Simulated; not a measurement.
**CH3F2ISi: trial inputs and their diagnosis**

3 inputs were typed for CH3F2ISi. Each is run as it stands; the log then has to tell whether the result can be used.

Computed with an electronic-structure code, Gaussian basis. Level: the settings change from run to run.

## Step 1: The geometry

An earlier PBE0-D4 in a triple-zeta def2 set relaxation fixed the geometry. I takes a core potential in def2 sets; no spin-orbit term is included.

8 atoms, charge 0, spin multiplicity 1.

Atoms are counted from 1 here; the program's logs count them from 0.

Bond lengths: C1–Si2 1.836 Å, C1–H6 1.093 Å, C1–H7 1.091 Å, C1–H8 1.091 Å, Si2–F3 1.585 Å, Si2–F4 1.585 Å, Si2–I5 2.419 Å. Angles: Si2–C1–H6 109.7°, Si2–C1–H7 110.4°, Si2–C1–H8 110.4°, H6–C1–H7 108.8°, H6–C1–H8 108.8°, H7–C1–H8 108.6°, C1–Si2–F3 110.5°, C1–Si2–F4 110.5°, C1–Si2–I5 113.1°, F3–Si2–F4 106.4°, F3–Si2–I5 108.0°, F4–Si2–I5 108.0°.

## Step 2: Input 1

File in.yaml:

```yaml
crystal:
  periodic: [false, false, false]
  atoms:
    - {symbol: C, position_ang: [-0.500521, -0.303186, 0.419698]}
    - {symbol: Si, position_ang: [0.373945, 0.127600, -0.297748]}
    - {symbol: F, position_ang: [1.429930, -0.135509, 0.046590]}
    - {symbol: F, position_ang: [0.360107, -0.336069, -1.158987]}
    - {symbol: I, position_ang: [0.355618, 1.550744, -0.466241]}
    - {symbol: H, position_ang: [-0.455317, -0.912523, 0.411362]}
    - {symbol: H, position_ang: [-0.436348, 0.003156, 0.956860]}
    - {symbol: H, position_ang: [-1.015320, -0.101506, 0.134099]}
basis:
  gaussian: {orbitals: def2-TZVP}
hamiltonian: {xc: {name: rPW86-PBE}}
output: {forces: true}
```

The run is started by

```console
$ dft run in.yaml --threads 4 --pin off --events-out ev --progress --plain --max-ram 10444MiB
```

Log:

```text
Functional definition: rPW86-PBE
  name "rPW86-PBE"
  cite "Murray, Lee & Langreth, J. Chem. Theory Comput. 5, 2754 (2009) doi:10.1021/ct900365q"
  cite "Perdew, Burke & Ernzerhof, Phys. Rev. Lett. 77, 3865 (1996) doi:10.1103/PhysRevLett.77.3865"
  parent pbe
  exchange = rpw86_x
  correlation = pbe_c
1243 factors; their error is unknown
mean field evaluation 1: about -22362.9717 eV, gradient 1.9e2 eV
mean field evaluation 2: about -22125.8458 eV, gradient 3.9e2 eV
mean field evaluation 4: about -22412.5951 eV, gradient 2.5e1 eV
mean field evaluation 8: about -22413.4150 eV, gradient 1.2e-1 eV
mean field evaluation 16: about -22413.4098 eV, gradient 3.1e-3 eV
mean field -22413.40977235 eV, -823.6776167792 hartree, gradient 6.4e-5 eV, S^2 0.000000; 0 other end points of the search recorded, 0 dependent functions left out
the calculation of the forces begins
reference -22413.40986160 eV, -823.6776200590 hartree; 33, 33 occupied and 165, 165 virtual orbitals, 1243 factors
Total energy: -22413.40986160 eV, -823.6776200590 hartree
Atom 0 at    -0.500521    -0.303186     0.419698 Å, force     0.444708    -3.946222     9.584823 eV/Å
Atom 1 at     0.373945     0.127600    -0.297748 Å, force   -10.301575     9.771420   101.564589 eV/Å
Atom 2 at     1.429930    -0.135509     0.046590 Å, force    68.695651   -19.427293    27.458190 eV/Å
Atom 3 at     0.360107    -0.336069    -1.158987 Å, force    -6.580391   -86.360600  -157.194443 eV/Å
Atom 4 at     0.355618     1.550744    -0.466241 Å, force    -3.027913   121.831618   -13.638022 eV/Å
Atom 5 at    -0.455317    -0.912523     0.411362 Å, force     5.171971   -77.959677     0.387852 eV/Å
Atom 6 at    -0.436348     0.003156     0.956860 Å, force     6.367351    33.861011    64.038424 eV/Å
Atom 7 at    -1.015320    -0.101506     0.134099 Å, force   -60.769802    22.229743   -32.201413 eV/Å
Dipole moment:    -0.059187    -0.599428     0.047453 e Å
```

Wall time 2 s (4 threads of AMD EPYC 9B45, shared host); peak memory 0.32 GiB.

What is wrong: The run converged, but a converged run isn't a right one. The geometry is squeezed well below its size. The shortest distance is 0.61 Å (C1–H6), against 1.09 Å in the relaxed molecule. Its energy is no property of the relaxed molecule. Cure: use the relaxed coordinates.

## Step 3: Input 2

File in.yaml:

```yaml
crystal:
  periodic: [false, false, false]
  atoms:
    - {symbol: C, position_ang: [-0.400973, -0.321281, 0.376059]}
    - {symbol: Si, position_ang: [0.435966, 0.101987, -0.282203]}
    - {symbol: F, position_ang: [1.457037, -0.181604, 0.032321]}
    - {symbol: F, position_ang: [0.307652, -0.331692, -1.340730]}
    - {symbol: I, position_ang: [0.401827, 1.527219, -0.469468]}
    - {symbol: H, position_ang: [-0.382609, -1.074419, 0.478539]}
    - {symbol: H, position_ang: [-0.379886, -0.002591, 1.104320]}
    - {symbol: H, position_ang: [-1.186365, -0.096176, 0.113769]}
basis:
  gaussian: {orbitals: def2-mTZVP}
magnetization: {spin_polarized: true, initial_magnetization: 2}
hamiltonian: {xc: {name: B3LYP}}
```

Same command.

Log, shortened:

```text
Functional definition: B3LYP
  name "B3LYP"
  cite "Stephens, Devlin, Chabalowski & Frisch, J. Phys. Chem. 98, 11623 (1994) doi:10.1021/j100096a001"
  cite "Becke, Phys. Rev. A 38, 3098 (1988) doi:10.1103/PhysRevA.38.3098"
  cite "Lee, Yang & Parr, Phys. Rev. B 37, 785 (1988) doi:10.1103/PhysRevB.37.785"
  cite "Vosko, Wilk & Nusair, Can. J. Phys. 58, 1200 (1980) doi:10.1139/p80-159"
[...]
1095 factors; integrals over basis functions are off by at most 5.0e-4 eV
[...]
a density is far from that of the atoms, so the factors are made again for it
1135 factors; integrals over basis functions are off by at most 3.1e-4 eV
mean field -22416.43954315 eV, -823.7889588024 hartree, gradient 1.2e-5 eV, S^2 2.002145; 0 other end points of the search recorded, 0 dependent functions left out
reference -22416.43976414 eV, -823.7889669237 hartree; 34, 32 occupied and 90, 92 virtual orbitals, 1135 factors
Total energy: -22416.43976414 eV, -823.7889669237 hartree
```

It took 3.5 s on 4 threads of AMD EPYC 9B45, shared host; peak memory 0.44 GiB.

**Diagnosis.** It ended without an error, which proves nothing about the input. The geometry is squeezed well below its size. The shortest distance is 0.76 Å (C1–H6), against 1.09 Å in the relaxed molecule. It also asks for charge 0 and multiplicity 3, another species or state than the molecule above. Its coordinates are also moved off the relaxed structure. Its energy is no property of the relaxed molecule. Cure: use the relaxed coordinates, and set charge and spin to those of the species named.

## Step 4: Input 3

File in.yaml:

```yaml
crystal:
  periodic: [false, false, false]
  atoms:
    - {symbol: C, position_ang: [-0.715029, -0.433123, 0.599569]}
    - {symbol: Si, position_ang: [0.623242, 0.182285, -0.496247]}
    - {symbol: F, position_ang: [2.042757, -0.225848, 0.077651]}
    - {symbol: F, position_ang: [0.514439, -0.480098, -1.931645]}
    - {symbol: I, position_ang: [0.592697, 2.584573, -0.777068]}
    - {symbol: H, position_ang: [-0.650452, -1.520872, 0.685604]}
    - {symbol: H, position_ang: [-0.623354, 0.005260, 1.594767]}
    - {symbol: H, position_ang: [-1.692199, -0.169177, 0.191570]}
basis:
  gaussian: {orbitals: STO-3G, nuclear_model: gaussian}
magnetization: {spin_polarized: true, initial_magnetization: 2}
hamiltonian: {xc: {name: HF}}
correlation: {method: mp2, frozen_orbitals: {C: 0}}
output: {forces: true}
```

Launched as before.

Log:

```text
Functional definition: HF
  name "HF"
  cite "Fock, Z. Phys. 61, 126 (1930) doi:10.1007/BF01340294"
  parent pbe
  exchange = exact_x
  correlation = 0
Error: "frozen_orbitals" has no count for Si
```

Run time: 0.05 s. Hardware: 4 threads of AMD EPYC 9B45, shared host.

**Diagnosis.** Refused before any calculation. Frozen orbitals are typed for one element alone, and the program wants a count for each. It also asks for charge 0 and multiplicity 3, another species or state than the molecule above. Cure: leave frozen_orbitals out, or give every element a count that its core really has, and set charge and spin to those of the species named.

## Step 5: Summary

| input | level | ended | cause | time |
| --- | --- | --- | --- | --- |
| 1 | rPW86-PBE/def2-TZVP | converged | the geometry is squeezed well below its size | 2 s |
| 2 | B3LYP/def2-mTZVP | converged | the geometry is squeezed well below its size | 3.5 s |
| 3 | MP2/STO-3G | refused | frozen orbitals are typed for one element alone, and the program wants a count for each | 0.05 s |

In words: 2 converged, 1 refused. A refusal costs next to no computing time. The dangerous case is the input that converges on a wrong geometry, charge, spin, basis or grid: often only a look at the input shows it.
